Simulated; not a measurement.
# K2HfSe3: what a guessed cell relaxes into, part 3 of 4

Aim: relax a trial structure of K2HfSe3 and see where it ends.

DFT PBE, scalar-relativistic, plane waves, PAW.

### Step 4. Relaxation on the finer mesh

The end of the coarse run is made exact in the group found at a tolerance of 0.06 Å and reduced to its primitive cell.

input.yaml reads:

```yaml
crystal:
  lattice:
    - [6.390520386, 0.0, 0.0]
    - [-3.195260193, 5.5343529977, 0.0]
    - [0.0, 0.0, 4.9996071551]
  atoms:
    - { symbol: K, position: [0.6666666667, 0.3333333333, 0.0] }
    - { symbol: K, position: [0.3333333333, 0.6666666667, 0.0] }
    - { symbol: Hf, position: [0.0, 0.0, 0.0] }
    - { symbol: Se, position: [0.0, 0.5, 0.5] }
    - { symbol: Se, position: [0.5, 0.0, 0.5] }
    - { symbol: Se, position: [0.5, 0.5, 0.5] }
basis:
  ecutwfc: 420
kpoints:
  mp_grid: { grid: [6, 6, 8] }
hamiltonian:
  xc: pbe
scf:
  occupations: { method: gaussian, width: 0.1 }
output:
  forces: true
  stress: true
  eigenvalues: true
  write_density: true
  write_potential: true
  elf: true
  volumetric_format: npy
relax:
  adjacent_minimum: "off"
  f_tol: 0.01
  max_steps: 80
  cell: { stress_tol: 0.05 }
```

On the command line:

```console
$ dft run input.yaml --threads 1 --pin off --max-ram 2560MiB --backend cpu --events-out ev --progress --plain --runs-dir out
```

Standard output:

```text
Warning: RAYON_NUM_THREADS=1 ignored (pool sized by the plan → 1); use --threads N
Engine: dft, aarch64-unknown-linux-gnu
Pseudopotentials: kind: paw
Pseudopotential: K, paw, valence charge 9, recommended cutoff 420 eV (normal), K.paw
Pseudopotential: Hf, paw, valence charge 26, recommended cutoff 420 eV (normal), Hf.paw
Pseudopotential: Se, paw, valence charge 16, recommended cutoff 420 eV (normal), Se.paw
Functional definition: PBE
  parameter kappa = 0.804
  parameter beta = 0.06672455060314922
  exchange = pbe_x(kappa = kappa, mu = beta*pi^2/3)
  correlation = pbe_c(beta = beta)
Crystal: 6 atoms, lattice volume = 176.823 Å³
Basis set: ecut = 420 eV, 3485 PW (Γ), exchange–correlation on 90×90×72 points (8 copies of the dense FFT grid, shifted against one another)
Bands: 56, of which v1, the nominal top of the filled ones, is band 46 counted from 1 (45 counted from 0)
Symmetry: 24 space group operations
Space group: P6/mmm (ITA 191), of the structure as read, at distance tolerance 5.6e-5 Å
k-points: 35 of 288
Non-local potential: K, projectors of the file, l = 0: 3, l = 1: 2, l = 2: 2
Non-local potential: Hf, projectors of the file, l = 0: 3, l = 1: 2, l = 2: 2, l = 3: 3
Non-local potential: Se, projectors of the file, l = 0: 2, l = 1: 2, l = 2: 3, l = 3: 1
PAW form: soft (Blöchl's): semilocal exchange-correlation on the pseudo side does not see the compensation charge
PAW one-centre angular grid: K, 110 points (default); XC on 64 Gauss nodes
PAW one-centre angular grid: Hf, 590 points (default); XC on 64 Gauss nodes
PAW one-centre angular grid: Se, 590 points (default); XC on 64 Gauss nodes
Initial density: superposition of atomic densities (neutral atoms: chi_scale 0, normalization atom), corrected by the library's trained network
Initial wavefunctions: pseudopotential atomic-orbital guess
Functional: x = pbe(κ = 0.804, μ = 0.2195149727645171), c = pbe(β = 0.06672455060314922)
SCF iter   1: F=—  HF=-35201.490984 eV  |F-HF|=—  |Δ(HF+E_count)|=         —  Δρ=8.61e-3  dr2=3.77e-1  ethr=1.77e-3  ⟨swp⟩=7.7  Hψ=7226  notcnv=0
preconditioner: auto → Kerker (q_TF=auto, 2.447 Å⁻¹)  [metal: Δε(μ)=0.016 eV  Ē_g=11.383 eV  σ=0.100 eV  W_gap=0.09  n_scr=44 (ndim 8)  ℏωp=19.7 eV  f_vac=0.001  D(μ)=6.80/eV (n_scr^D=58)]
SCF iter   2: F=—  HF=-35201.467283 eV  |F-HF|=—  |Δ(HF+E_count)|=   2.37e-2  Δρ=4.58e-3  dr2=1.12e-1  ethr=4.10e-4  ⟨swp⟩=1.0  Hψ=2275  notcnv=0
SCF iter   3: F=—  HF=-35201.458213 eV  |F-HF|=—  |Δ(HF+E_count)|=   9.07e-3  Δρ=1.18e-3  dr2=7.37e-3  ethr=1.21e-4  ⟨swp⟩=1.5  Hψ=1929  notcnv=0
SCF iter   4: F=—  HF=-35201.457574 eV  |F-HF|=—  |Δ(HF+E_count)|=   6.39e-4  Δρ=6.25e-4  dr2=1.06e-3  ethr=8.01e-6  ⟨swp⟩=2.0  Hψ=3521  notcnv=0
SCF iter   5: F=—  HF=-35201.457150 eV  |F-HF|=—  |Δ(HF+E_count)|=   4.25e-4  Δρ=2.98e-4  dr2=4.31e-4  ethr=1.15e-6  ⟨swp⟩=2.0  Hψ=3375  notcnv=0
SCF iter   6: F=—  HF=-35201.457109 eV  |F-HF|=—  |Δ(HF+E_count)|=   4.01e-5  Δρ=1.23e-4  dr2=7.77e-5  ethr=4.69e-7  ⟨swp⟩=2.0  Hψ=2218  notcnv=0
SCF iter   7: F=—  HF=-35201.457056 eV  |F-HF|=—  |Δ(HF+E_count)|=   5.36e-5  Δρ=6.49e-5  dr2=1.38e-5  ethr=8.45e-8  ⟨swp⟩=2.0  Hψ=3484  notcnv=0
SCF iter   8: F=—  HF=-35201.457055 eV  |F-HF|=—  |Δ(HF+E_count)|=   7.93e-7  Δρ=2.43e-5  dr2=1.24e-6  ethr=1.50e-8  ⟨swp⟩=2.0  Hψ=3492  notcnv=0
SCF iter   9: F=—  HF=-35201.457055 eV  |F-HF|=—  |Δ(HF+E_count)|=   4.25e-7  Δρ=6.65e-6  dr2=1.36e-7  ethr=1.35e-9  ⟨swp⟩=2.0  Hψ=2965  notcnv=0
SCF iter  10: F=-35201.457055 eV  HF=-35201.457055 eV  |F-HF|=4.65e-9  |Δ(HF+E_count)|=   1.48e-9  Δρ=2.99e-6  dr2=1.97e-8  ethr=1.09e-10  ⟨swp⟩=13.2  Hψ=12561  notcnv=0
SCF 1 converged in 10 iterations: F = -35201.457055 eV  dr2 = 1.97e-8
relax step   1: F+E_penalty+E_count = -35201.45705542 eV  Δ(F+E_penalty+E_count) = +0.000e0 eV  max|allowed force component| = 9.252e-18 eV/Å  Δτ_max = 0.0000 Å  P = +0.109 GPa  Ω = 176.823 Å³  (10 SCF iters, dr2 threshold 1.00e-7 eV, accepted)
Crystal: 6 atoms, lattice volume = 177.142 Å³
Initial density: handed on by an earlier stage of this run
Initial wavefunctions: those handed on with the density
iter 1 solved again at ethr=7.91e-5 eV; its pass at ethr=3.10e-3 eV (dr2=7.28e-2 eV) is discarded
SCF iter   1: F=—  HF=-35201.483653 eV  |F-HF|=—  |Δ(HF+E_count)|=         —  Δρ=3.93e-3  dr2=7.87e-2  ethr=7.91e-5  ⟨swp⟩=1.0  Hψ=8605  notcnv=0
preconditioner: auto → LDOS  [metal: Δε(μ)=0.007 eV  Ē_g=11.358 eV  σ=0.100 eV  W_gap=0.04  n_scr=44 (ndim 8)  ℏωp=19.7 eV  f_vac=0.012  D(μ)=9.41/eV (n_scr^D=82)  β→1.0]
SCF iter   2: F=—  HF=-35201.478213 eV  |F-HF|=—  |Δ(HF+E_count)|=   5.44e-3  Δρ=2.82e-3  dr2=1.48e-2  ethr=7.91e-5  ⟨swp⟩=1.6  Hψ=2021  notcnv=0
SCF iter   3: F=—  HF=-35201.476141 eV  |F-HF|=—  |Δ(HF+E_count)|=   2.07e-3  Δρ=9.31e-4  dr2=2.61e-3  ethr=1.60e-5  ⟨swp⟩=2.0  Hψ=3528  notcnv=0
SCF iter   4: F=—  HF=-35201.475839 eV  |F-HF|=—  |Δ(HF+E_count)|=   3.02e-4  Δρ=3.84e-4  dr2=7.16e-4  ethr=2.83e-6  ⟨swp⟩=1.0  Hψ=1961  notcnv=0
SCF iter   5: F=—  HF=-35201.475773 eV  |F-HF|=—  |Δ(HF+E_count)|=   6.59e-5  Δρ=9.77e-5  dr2=3.70e-5  ethr=7.79e-7  ⟨swp⟩=2.0  Hψ=2054  notcnv=0
SCF iter   6: F=—  HF=-35201.475742 eV  |F-HF|=—  |Δ(HF+E_count)|=   3.04e-5  Δρ=4.96e-5  dr2=1.19e-5  ethr=4.02e-8  ⟨swp⟩=2.1  Hψ=2871  notcnv=0
SCF iter   7: F=—  HF=-35201.475741 eV  |F-HF|=—  |Δ(HF+E_count)|=   1.22e-6  Δρ=1.67e-5  dr2=6.25e-7  ethr=1.30e-8  ⟨swp⟩=2.0  Hψ=3575  notcnv=0
SCF iter   8: F=-35201.475741 eV  HF=-35201.475741 eV  |F-HF|=3.03e-8  |Δ(HF+E_count)|=   1.55e-7  Δρ=5.32e-6  dr2=5.29e-8  ethr=6.52e-10  ⟨swp⟩=10.2  Hψ=16115  notcnv=0
SCF 2 converged in 8 iterations: F = -35201.475741 eV  dr2 = 5.29e-8
relax step   2: F+E_penalty+E_count = -35201.47574142 eV  Δ(F+E_penalty+E_count) = -1.869e-2 eV  max|allowed force component| = 9.252e-18 eV/Å  Δτ_max = 0.0000 Å  P = -0.076 GPa  Ω = 177.142 Å³  energy of the carried Pulay correction = +5.174e-6 eV  (8 SCF iters, dr2 threshold 6.00e-7 eV, accepted)
Crystal: 6 atoms, lattice volume = 176.159 Å³
Basis set: ecut = 420 eV, 3425 PW (Γ), exchange–correlation on 90×90×72 points (8 copies of the dense FFT grid, shifted against one another)
iter 1 solved again at ethr=9.10e-5 eV; its pass at ethr=3.10e-3 eV (dr2=8.37e-2 eV) is discarded
SCF iter   1: F=—  HF=-35201.487646 eV  |F-HF|=—  |Δ(HF+E_count)|=         —  Δρ=3.69e-3  dr2=8.57e-2  ethr=9.10e-5  ⟨swp⟩=1.3  Hψ=7843  notcnv=0
preconditioner: auto → LDOS  [metal: Δε(μ)=0.017 eV  Ē_g=11.372 eV  σ=0.100 eV  W_gap=0.10  n_scr=44 (ndim 8)  ℏωp=19.8 eV  f_vac=0.015  D(μ)=9.48/eV (n_scr^D=82)  β→1.0]
SCF iter   2: F=—  HF=-35201.480477 eV  |F-HF|=—  |Δ(HF+E_count)|=   7.17e-3  Δρ=1.70e-3  dr2=5.41e-3  ethr=9.10e-5  ⟨swp⟩=1.0  Hψ=1960  notcnv=0
SCF iter   3: F=—  HF=-35201.480000 eV  |F-HF|=—  |Δ(HF+E_count)|=   4.77e-4  Δρ=1.04e-3  dr2=2.22e-3  ethr=5.88e-6  ⟨swp⟩=2.0  Hψ=3561  notcnv=0
SCF iter   4: F=—  HF=-35201.479668 eV  |F-HF|=—  |Δ(HF+E_count)|=   3.32e-4  Δρ=3.63e-4  dr2=6.05e-4  ethr=2.41e-6  ⟨swp⟩=1.0  Hψ=1960  notcnv=0
SCF iter   5: F=—  HF=-35201.479616 eV  |F-HF|=—  |Δ(HF+E_count)|=   5.23e-5  Δρ=1.10e-4  dr2=3.06e-5  ethr=6.57e-7  ⟨swp⟩=2.0  Hψ=2843  notcnv=0
SCF iter   6: F=—  HF=-35201.479562 eV  |F-HF|=—  |Δ(HF+E_count)|=   5.33e-5  Δρ=8.24e-5  dr2=2.78e-5  ethr=3.33e-8  ⟨swp⟩=2.0  Hψ=3572  notcnv=0
SCF iter   7: F=—  HF=-35201.479564 eV  |F-HF|=—  |Δ(HF+E_count)|=   2.18e-6  Δρ=3.52e-5  dr2=4.40e-6  ethr=3.02e-8  ⟨swp⟩=2.0  Hψ=2838  notcnv=0
SCF iter   8: F=-35201.479565 eV  HF=-35201.479565 eV  |F-HF|=5.00e-8  |Δ(HF+E_count)|=   9.76e-7  Δρ=1.08e-5  dr2=2.47e-7  ethr=2.89e-10  ⟨swp⟩=7.3  Hψ=14012  notcnv=0
SCF 3 converged in 8 iterations: F = -35201.479565 eV  dr2 = 2.47e-7
relax step   3: F+E_penalty+E_count = -35201.47956534 eV  Δ(F+E_penalty+E_count) = -3.824e-3 eV  max|allowed force component| = 4.626e-18 eV/Å  Δτ_max = 0.0000 Å  P = -0.003 GPa  Ω = 176.159 Å³  energy of the carried Pulay correction = +8.445e-5 eV  (8 SCF iters, dr2 threshold 2.66e-7 eV, accepted)
Initial wavefunctions: pseudopotential atomic-orbital guess (no wavefunctions were taken with the density)
iter 1 solved again at ethr=6.06e-8 eV; its pass at ethr=3.10e-3 eV (dr2=5.58e-5 eV) is discarded
SCF iter   1: F=—  HF=-35201.477807 eV  |F-HF|=—  |Δ(HF+E_count)|=         —  Δρ=2.49e-4  dr2=2.89e-6  ethr=6.06e-8  ⟨swp⟩=3.0  Hψ=12157  notcnv=0
preconditioner: auto → LDOS  [metal: Δε(μ)=0.007 eV  Ē_g=11.368 eV  σ=0.100 eV  W_gap=0.04  n_scr=44 (ndim 8)  ℏωp=19.8 eV  f_vac=0.016  D(μ)=9.15/eV (n_scr^D=82)  β→1.0]
SCF iter   2: F=—  HF=-35201.479475 eV  |F-HF|=—  |Δ(HF+E_count)|=   1.67e-3  Δρ=2.25e-5  dr2=1.25e-6  ethr=3.14e-9  ⟨swp⟩=2.0  Hψ=3602  notcnv=0
SCF iter   3: F=—  HF=-35201.479473 eV  |F-HF|=—  |Δ(HF+E_count)|=   2.05e-6  Δρ=1.46e-5  dr2=2.68e-7  ethr=1.36e-9  ⟨swp⟩=2.0  Hψ=3566  notcnv=0
SCF iter   4: F=—  HF=-35201.479474 eV  |F-HF|=—  |Δ(HF+E_count)|=   1.61e-6  Δρ=4.05e-6  dr2=2.02e-8  ethr=2.91e-10  ⟨swp⟩=2.0  Hψ=3311  notcnv=0
SCF iter   5: F=—  HF=-35201.479475 eV  |F-HF|=—  |Δ(HF+E_count)|=   1.17e-7  Δρ=1.85e-6  dr2=1.63e-8  ethr=2.19e-11  ⟨swp⟩=2.0  Hψ=3564  notcnv=0
SCF iter   6: F=—  HF=-35201.479475 eV  |F-HF|=—  |Δ(HF+E_count)|=   2.20e-9  Δρ=8.29e-7  dr2=1.74e-9  ethr=1.77e-11  ⟨swp⟩=2.0  Hψ=3548  notcnv=0
SCF iter   7: F=—  HF=-35201.479475 eV  |F-HF|=—  |Δ(HF+E_count)|=  9.97e-10  Δρ=3.59e-7  dr2=5.95e-10  ethr=1.89e-12  ⟨swp⟩=2.0  Hψ=3507  notcnv=0
SCF iter   8: F=—  HF=-35201.479475 eV  |F-HF|=—  |Δ(HF+E_count)|=  1.46e-11  Δρ=2.50e-7  dr2=3.48e-10  ethr=1.00e-12  ⟨swp⟩=2.0  Hψ=2183  notcnv=0
SCF iter   9: F=-35201.479475 eV  HF=-35201.479475 eV  |F-HF|=7.28e-12  |Δ(HF+E_count)|=  4.37e-11  Δρ=5.60e-8  dr2=7.40e-12  ethr=1.00e-12  ⟨swp⟩=4.1  Hψ=8881  notcnv=0
SCF 4 converged in 9 iterations: F = -35201.479475 eV  dr2 = 7.40e-12
relax step   4: F+E_penalty+E_count = -35201.47947458 eV  Δ(F+E_penalty+E_count) = +9.076e-5 eV  max|allowed force component| = 9.252e-18 eV/Å  Δτ_max = 0.0000 Å  P = -0.003 GPa  Ω = 176.159 Å³  stress off target by 7.50e-3 GPa  SCF on the basis re-selected at this cell (its energy is not comparable with the rows above)  (9 SCF iters)
basis re-selected at this cell: Δ(F+E_penalty+E_count) = +9.076e-5 eV, ΔP = -0.000 GPa vs the last step (what re-selecting the basis moved, of the pressure what is left beyond the Pulay correction that the steps carried, after the strain that the cell walked since its last selection, with what the two solves' SCF thresholds leave and, on support functions, any second-order correction that the steps lacked; it is no measure of the basis error at this ecutwfc). This SCF's stress stands 7.50e-3 GPa from its target on what of the cell is left free (relax.cell.stress_tol is 5.00e-2 GPa) and its largest allowed force component is 9.25e-18 eV/Å (relax.f_tol is 1.00e-2 eV/Å): within both
SCF converged after 9 iterations
Free energy (F): -35201.479475 eV
Harris-Foulkes:  -35201.479475 eV  (|F-HF|=7.28e-12)
Internal energy: -35201.433762 eV  (E = F + TS)
E sigma→0 (E₀):  -35201.456618 eV
Entropy (-TS):   -0.045713 eV (-7.619 meV/atom)
Fermi energy:    7.774954 eV
--- Per-component energies (eV) ---
  E_band       = -1643.578124
  E_kinetic    = 1279.980160
  E_local      = -15390.677280  (includes V_loc(G=0)·N_el)
  E_nonlocal   = -3003.697433
  E_hartree    = 7168.698152
  E_xc         = -878.329038
  E_vxc        = -883.821560  (∫ρ·V_xc dr)
  E_paw        = -14226.624308  (= ΣΔE_a)
  E_vpaw       = 2017.243568  (= ΣTr[D̂ρ^β])
  E_aug_tail   = -0.001775  (compensation charges beyond the density's cutoff)
  E_ewald      = -10150.782242
  E_smearing   = -0.045713  (= −TS)
  E_closure    = 0.000000  (closes the sum)
  Σ components = -35201.479475   (vs F -35201.479475, Δ=0.00e0)
--- Forces (eV/Å), atoms counted from 1 ---
  atom   1  K     -0.00000000     0.00000000     0.00000000
  atom   2  K      0.00000000    -0.00000000     0.00000000
  atom   3  Hf    -0.00000000    -0.00000000     0.00000000
  atom   4  Se     0.00000000     0.00000000     0.00000000
  atom   5  Se     0.00000000     0.00000000     0.00000000
  atom   6  Se    -0.00000000    -0.00000000     0.00000000
  max |Σ_I F_I| component: 2.31e-18 eV/Å
--- Stress (GPa, compression-positive) ---
       -0.001004       0.000000       0.000000
       -0.000000      -0.001004       0.000000
        0.000000       0.000000      -0.007499
  P = ⅓ Tr σ = -0.0032 GPa (-0.032 kbar)
--- Band table (eV; the first three rows and the last of 35) ---
  k-point 0: bands = ["-56.7844", "-40.0275", "-40.0239", "-40.0239", "-40.0201", "-40.0201", "-40.0147", "-39.9253", "-39.9234", "-39.9234", "-39.8738", "-39.8738", "-39.8730", "-39.8540", "-39.8519", "-39.8519", "-25.4015", "-25.2503", "-25.2503", "-22.1777", "-22.1213", "-6.7623", "-6.7623", "-6.7404", "-6.7404", "-6.7391", "-6.7388", "-6.7269", "-6.0609", "-6.0609", "-5.7901", "-5.7095", "-5.6534", "-5.6534", "-5.6430", "-3.8445", "-3.8445", "2.6938", "4.3124", "4.3124", "5.1833", "5.3920", "6.0118", "6.0118", "7.4244", "7.9422", "7.9422", "7.9505", "7.9505", "8.4493", "9.0545", "9.0545", "11.2502", "11.2502", "12.8878", "13.1816"]
  k-point 1: bands = ["-56.7844", "-40.0275", "-40.0239", "-40.0239", "-40.0201", "-40.0201", "-40.0147", "-39.9253", "-39.9234", "-39.9234", "-39.8738", "-39.8738", "-39.8730", "-39.8540", "-39.8519", "-39.8519", "-25.4017", "-25.2503", "-25.2503", "-22.1775", "-22.1211", "-6.7623", "-6.7623", "-6.7404", "-6.7404", "-6.7391", "-6.7388", "-6.7270", "-6.1238", "-6.0449", "-6.0449", "-5.6538", "-5.6523", "-5.6523", "-5.3394", "-3.8735", "-3.8735", "2.7563", "4.2932", "4.2932", "4.6454", "5.9158", "6.0162", "6.0162", "7.5164", "8.0055", "8.0055", "8.0097", "8.0097", "8.4555", "9.0400", "9.0400", "11.0245", "11.0245", "12.2828", "13.1920"]
  k-point 2: bands = ["-56.7844", "-40.0275", "-40.0239", "-40.0239", "-40.0201", "-40.0201", "-40.0147", "-39.9253", "-39.9234", "-39.9234", "-39.8738", "-39.8738", "-39.8730", "-39.8540", "-39.8519", "-39.8519", "-25.4019", "-25.2503", "-25.2503", "-22.1769", "-22.1207", "-6.7624", "-6.7624", "-6.7403", "-6.7403", "-6.7391", "-6.7388", "-6.7275", "-6.4154", "-6.0048", "-6.0048", "-5.6798", "-5.6498", "-5.6498", "-4.9567", "-3.9449", "-3.9449", "2.9119", "4.0701", "4.2479", "4.2479", "6.0262", "6.0262", "6.5201", "7.7354", "8.1570", "8.1570", "8.1674", "8.1674", "8.4708", "9.0313", "9.0313", "10.5329", "10.5329", "11.0497", "13.3758"]
  k-point 34: bands = ["-56.7844", "-40.0253", "-40.0253", "-40.0230", "-40.0211", "-40.0178", "-40.0178", "-39.9244", "-39.9244", "-39.9234", "-39.8738", "-39.8734", "-39.8734", "-39.8530", "-39.8530", "-39.8519", "-25.4023", "-25.2504", "-25.2504", "-22.1478", "-22.1478", "-6.7625", "-6.7625", "-6.7402", "-6.7402", "-6.7401", "-6.7390", "-6.7270", "-6.1934", "-6.1934", "-5.9939", "-5.7968", "-5.7968", "-5.5993", "-4.3985", "-4.3985", "-4.0996", "4.6983", "4.7776", "4.7776", "4.8827", "4.8827", "5.4427", "6.7465", "6.7465", "6.8954", "7.7038", "7.8559", "7.8559", "8.3097", "8.3634", "8.3634", "11.0311", "11.0311", "11.4285", "14.0027"]
--- Relaxed structure (3 steps of the walk, 3 accepted, 1 SCFs on fresh bases) ---
  F+E_penalty+E_count = -35201.47947458 eV   max|allowed force component| = 9.252e-18 eV/Å   (the final SCF, on the basis selected at the relaxed cell)
  cell:  # Å, volume = 176.1587 Å³
    - [6.299658281366806, 0.0, 0.0]
    - [-3.149829140683403, 5.455664106824671, 0.0]
    - [0.0, 0.0, 5.125537302592247]
  atoms:
    - { symbol: K, position: [0.6666666666666667, 0.33333333333333326, 0.0] }
    - { symbol: K, position: [0.33333333333333326, 0.6666666666666666, 0.0] }
    - { symbol: Hf, position: [-4.644059009454796e-36, -3.945157329548116e-35, 0.0] }
    - { symbol: Se, position: [-2.7755575615628914e-17, 0.4999999999999999, 0.4999999999999999] }
    - { symbol: Se, position: [0.49999999999999994, 1.8547676878579967e-35, 0.4999999999999999] }
    - { symbol: Se, position: [0.4999999999999999, 0.4999999999999999, 0.4999999999999999] }
```

It took 1.8 min on 1 thread of Arm Neoverse V1, shared host; peak memory 0.6 GiB.

The steps of the relaxation:

| step | E - E(step 1) (eV/cell) | largest force component (eV/Å) | pressure (GPa) | volume (Å³) |
| --- | --- | --- | --- | --- |
| 1 | 0.0000 | 0.0000 | 0.11 | 176.82 |
| 2 | -0.0187 | 0.0000 | -0.08 | 177.14 |
| 3 | -0.0225 | 0.0000 | 0.00 | 176.16 |
| 4 | -0.0224 | 0.0000 | 0.00 | 176.16 |

Step 1 is the start. Step 4 repeats the geometry before it on a plane-wave basis chosen anew for that cell, so its energy need not be comparable with the rows above.

|  | before | after | change |
| --- | --- | --- | --- |
| a (Å) | 6.391 | 6.300 | -1.4 % |
| b (Å) | 6.391 | 6.300 | -1.4 % |
| c (Å) | 5.000 | 5.126 | +2.5 % |
| volume (Å³/atom) | 29.47 | 29.36 | -0.4 % |
| shortest distance (Å) | 3.107 | 3.142 | +1.1 % |
| space group (0.01 Å) | P6/mmm | P6/mmm | same |

Forces and stress were held to the start's 24 operations: a distortion of lower symmetry was not tested.

Density in a lattice plane of the grid's cell (edges 6.30 and 6.30 Å, at 0.000 of the third edge), which holds K and Hf.

Ten even steps from '0' (0.03 e/Å³) to '9' (35.75 e/Å³):
```
631000000000000000000136
100000000000000000000122
000000000000000000000000
000000000000000000000000
000000000000000000000000
000000001100000000000000
000000011100000000000000
000000010000000000000000
000000000000000000000000
000000000000000000000000
000000000000000000000000
000000000000000001000000
000000000000000111000000
000000000000000110000000
000000000000000000000000
000000000000000000000000
000000000000000000000000
122100000000000000000000
663100000000000000000013
973000000000000000000037
```
Columns run along the first of these edges and rows up along the second, over one cell in 24 and 20 even steps from the bottom left corner. Atoms in the plane (fractional): K at (0.67, 0.33), K at (0.33, 0.67), Hf at (1.00, 1.00).

ELF in the same plane.

Ten even steps from ' ' (0.01) to '@' (0.87):
```
@@@@##==--====::                ::++==--++%%@@@@
%%**==--====..    ....::..      ::==----++##@@@@
==----==--..  ..==**####++::    ::==----==++****
--====--..  --##@@@@@@@@%%==    ::====----------
++++::    ==@@@@@@@@@@@@@@==    ::++++==----====
==::    --%%@@@@####@@@@%%::    ::==============
..    ..##@@@@##**%%@@@@++..    ................
      ==%%@@@@@@@@@@@@**..                      
      ==%%@@@@@@@@%%++..        ..::----::..    
      --**%%@@%%**--          --**%%@@%%**--    
      ..::----::..        ..++%%@@@@@@@@%%==    
                        ..**@@@@@@@@@@@@%%==    
..................    ..++@@@@%%**##@@@@##..    
================::    ::%%@@@@####@@@@%%--    ::
++====----==++++::    ==@@@@@@@@@@@@@@==    ::++
------------====::    ==%%@@@@@@@@##--  ..--====
==****++==----==::    ::++####**==..  ..--==----
%%@@@@##++----==::      ..::....    ..====--==**
@@@@@@%%++--==++::                ::====--==##@@
@@@@@@##----++==::              ::==++----##@@@@
```
Columns run along the first of these edges and rows up along the second, over one cell in 24 and 20 even steps from the bottom left corner. Atoms in the plane (fractional): K at (0.67, 0.33), K at (0.33, 0.67), Hf at (1.00, 1.00).

Both are smooth fields of the valence electrons: close to the nuclei they are not physical.

The highest ELF values outside the cores: 0.86 beside Se, off the lines to its neighbours, 1.0 Å from Se; 0.49 beside Hf, off the lines to its neighbours, 1.7 Å from Hf.

[end of part 3 of 4]
